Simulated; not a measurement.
# The first electron to leave Am¹¹⁺

Aim: remove one electron from each of the outer sub-shells of Am¹¹⁺ ([Hg] 6p4) in turn, let the ion relax, and find the cheapest removal. The parent's configuration is the lowest that an earlier search found at this level.

Method: scalar-relativistic Kohn-Sham, PBE, spin-polarised, spherical densities, finite nucleus; open shells are filled with parallel spins first. Code: a radial shooting solver on a logarithmic mesh, Libxc functionals.

5 further runs of the same task are left out: 1 that didn't finish, 4 set aside as unsound or not needed.

## Step 1: Starting point

```
element            : americium (Z = 95)
charge             : +11
electrons          : 84
configuration      : [Hg] 6p4
nuclear rms radius : 5.9048 fm
```

Outer shells as boxes (Hund's rule):

Am¹¹⁺
```
[Hg] core
6p [↑↓][↑ ][↑ ]
```

In the logs a row gives level, spin channel, occupation and eigenvalue; Etot, Ekin, Encl (electron-nucleus), Eh (Hartree) and Exc are energies, all in hartree; err is the last residual, it the number of iterations.

## Step 2: The parent, Am¹¹⁺

The parent was computed earlier with the same settings: E = -30335.503631 hartree. Its outer levels (eV):

```csv
level,occupation,energy (eV)
5p up,3,-418.24
5p down,3,-417.87
5d up,5,-292.94
5d down,5,-292.41
6s up,1,-211.56
6s down,1,-209.36
6p up,3,-172.88
6p down,1,-170.41
```

## Step 3: Remove 6p: [Hg] 6p3

Input:

```text
Z 95
configuration [Hg] 6p3
relativity scalar-relativistic
functional pbe,pbe
spin polarised
nucleus finite rms 5.9048 fm
c 137.035999084
```

The log of the run:

```text
1s      1   1.0000       -4616.11958305
2s      1   1.0000        -880.25550668
2p      1   3.0000        -724.77684861
3s      1   1.0000        -230.43362850
3p      1   3.0000        -187.58209522
3d      1   5.0000        -152.09815787
4s      1   1.0000         -65.53863639
4p      1   3.0000         -51.53719462
4d      1   5.0000         -38.04537108
4f      1   7.0000         -23.99822704
5s      1   1.0000         -20.56477048
5p      1   3.0000         -16.08357664
5d      1   5.0000         -11.46993571
6s      1   1.0000          -8.42229892
6p      1   3.0000          -6.96763107
1s      2   1.0000       -4616.11089433
2s      2   1.0000        -880.25120536
2p      2   3.0000        -724.77013514
3s      2   1.0000        -230.42821841
3p      2   3.0000        -187.57614401
3d      2   5.0000        -152.09247401
4s      2   1.0000         -65.53010855
4p      2   3.0000         -51.52825928
4d      2   5.0000         -38.03563052
4f      2   7.0000         -23.98828855
5s      2   1.0000         -20.54327701
5p      2   3.0000         -16.06131918
5d      2   5.0000         -11.43684186
6s      2   1.0000          -8.29002308
6p      2   0.0000          -6.82123065
Etot -30328.966970058147
Ekin 36121.30896498072
Encl -76544.45223140312
Eh 10586.141121504665
Exc -491.96482514041304
err 8.807887041405598e-09
it 14
```

E − E(parent) = 177.87 eV.

## Step 4: Remove 6s: [Xe] 4f14 5d10 6s1 6p4

Settings, as their differences from step 3:

```diff
@@ -1,3 +1,3 @@
 Z 95
-configuration [Hg] 6p3
+configuration [Xe] 4f14 5d10 6s1 6p4
 relativity scalar-relativistic
```

The log of the run:

```text
1s      1   1.0000       -4616.19501584
2s      1   1.0000        -880.32970615
2p      1   3.0000        -724.84999766
3s      1   1.0000        -230.50894420
3p      1   3.0000        -187.65720461
3d      1   5.0000        -152.17331428
4s      1   1.0000         -65.61347989
4p      1   3.0000         -51.61180278
4d      1   5.0000         -38.11986258
4f      1   7.0000         -24.07280879
5s      1   1.0000         -20.63476530
5p      1   3.0000         -16.15194609
5d      1   5.0000         -11.53516160
6s      1   1.0000          -8.46417072
6p      1   3.0000          -7.00017514
1s      2   1.0000       -4616.18499274
2s      2   1.0000        -880.32445161
2p      2   3.0000        -724.84322423
3s      2   1.0000        -230.50285888
3p      2   3.0000        -187.65075694
3d      2   5.0000        -152.16713338
4s      2   1.0000         -65.60404624
4p      2   3.0000         -51.60169931
4d      2   5.0000         -38.10875107
4f      2   7.0000         -24.06155088
5s      2   1.0000         -20.61211541
5p      2   3.0000         -16.12687591
5d      2   5.0000         -11.49644544
6s      2   0.0000          -8.32870905
6p      2   1.0000          -6.85816216
Etot -30327.497463563228
Ekin 36118.748625281005
Encl -76534.70926571533
Eh 10580.301327331583
Exc -491.83815046048903
err 8.473718771163936e-09
it 14
```

E − E(parent) = 217.86 eV.

## Step 5: Remove 5d: [Xe] 4f14 5d9 6s2 6p4

Input:

```text
Z 95
configuration [Xe] 4f14 5d9 6s2 6p4
relativity scalar-relativistic
functional pbe,pbe
spin polarised
nucleus finite rms 5.9048 fm
c 137.035999084
```

The log of the run:

```text
1s      1   1.0000       -4616.52174446
2s      1   1.0000        -880.68324033
2p      1   3.0000        -725.20340188
3s      1   1.0000        -230.83961295
3p      1   3.0000        -187.98720929
3d      1   5.0000        -152.50895199
4s      1   1.0000         -65.92283139
4p      1   3.0000         -51.91769663
4d      1   5.0000         -38.42524493
4f      1   7.0000         -24.37807639
5s      1   1.0000         -20.89713609
5p      1   3.0000         -16.39228233
5d      1   5.0000         -11.74349454
6s      1   1.0000          -8.54692499
6p      1   3.0000          -7.06021470
1s      2   1.0000       -4616.51562979
2s      2   1.0000        -880.67105362
2p      2   3.0000        -725.19077230
3s      2   1.0000        -230.83185559
3p      2   3.0000        -187.97872135
3d      2   5.0000        -152.49796136
4s      2   1.0000         -65.90859432
4p      2   3.0000         -51.90392767
4d      2   5.0000         -38.40954152
4f      2   7.0000         -24.36158969
5s      2   1.0000         -20.84506162
5p      2   3.0000         -16.33550114
5d      2   4.0000         -11.68070112
6s      2   1.0000          -8.44659845
6p      2   1.0000          -6.95589656
Etot -30324.30020576138
Ekin 36117.181337486516
Encl -76507.08037306645
Eh 10556.854727597742
Exc -491.25589777918833
err 8.370512896221415e-09
it 14
```

E − E(parent) = 304.86 eV.

## Step 6: Remove 5p: [Kr] 4d10 4f14 5s2 5p5 5d10 6s2 6p4

Input:

```text
Z 95
configuration [Kr] 4d10 4f14 5s2 5p5 5d10 6s2 6p4
relativity scalar-relativistic
functional pbe,pbe
spin polarised
nucleus finite rms 5.9048 fm
c 137.035999084
```

The log of the run:

```text
1s      1   1.0000       -4616.69581339
2s      1   1.0000        -880.79117415
2p      1   3.0000        -725.31556487
3s      1   1.0000        -230.94355078
3p      1   3.0000        -188.09163160
3d      1   5.0000        -152.60857376
4s      1   1.0000         -66.02350322
4p      1   3.0000         -52.01780585
4d      1   5.0000         -38.52343559
4f      1   7.0000         -24.47610642
5s      1   1.0000         -20.96640843
5p      1   3.0000         -16.44969265
5d      1   5.0000         -11.78775428
6s      1   1.0000          -8.55989927
6p      1   3.0000          -7.07015612
1s      2   1.0000       -4616.67900641
2s      2   1.0000        -880.78223128
2p      2   3.0000        -725.30205822
3s      2   1.0000        -230.93280620
3p      2   3.0000        -188.07985836
3d      2   5.0000        -152.59712285
4s      2   1.0000         -66.00631455
4p      2   3.0000         -52.00026322
4d      2   5.0000         -38.50415934
4f      2   7.0000         -24.45576880
5s      2   1.0000         -20.90313269
5p      2   2.0000         -16.38662673
5d      2   5.0000         -11.72485889
6s      2   1.0000          -8.46645504
6p      2   1.0000          -6.96954936
Etot -30319.65097639918
Ekin 36111.34291159163
Encl -76489.66827151121
Eh 10549.740901488056
Exc -491.0665179676546
err 8.54320051941056e-09
it 14
```

E − E(parent) = 431.37 eV.

## Step 7: Summary of results

```
     case                  final configuration  Δ-SCF (eV)  −ε of the level emptied (eV)
remove 6p                             [Hg] 6p3      177.87                        170.41
remove 6s               [Xe] 4f14 5d10 6s1 6p4      217.86                        209.36
remove 5d                [Xe] 4f14 5d9 6s2 6p4      304.86                        292.41
remove 5p  [Kr] 4d10 4f14 5s2 5p5 5d10 6s2 6p4      431.37                        417.87
```

**Reading.** The 6p electron leaves first, at 177.87 eV; the next cheapest, 6s, costs 217.86 eV. 6p is also the highest occupied level of the parent. NIST lists 184 eV (theoretical); its ground configuration differs from the one found lowest here for the parent and the ion. Open shells are spherical and high-spin; term and fine-structure splittings are not resolved. Spin-orbit splitting is averaged out at the scalar-relativistic level.

Cost: 5 timed runs behind this took 0.38 s of wall time each, on one thread (processor not recorded).
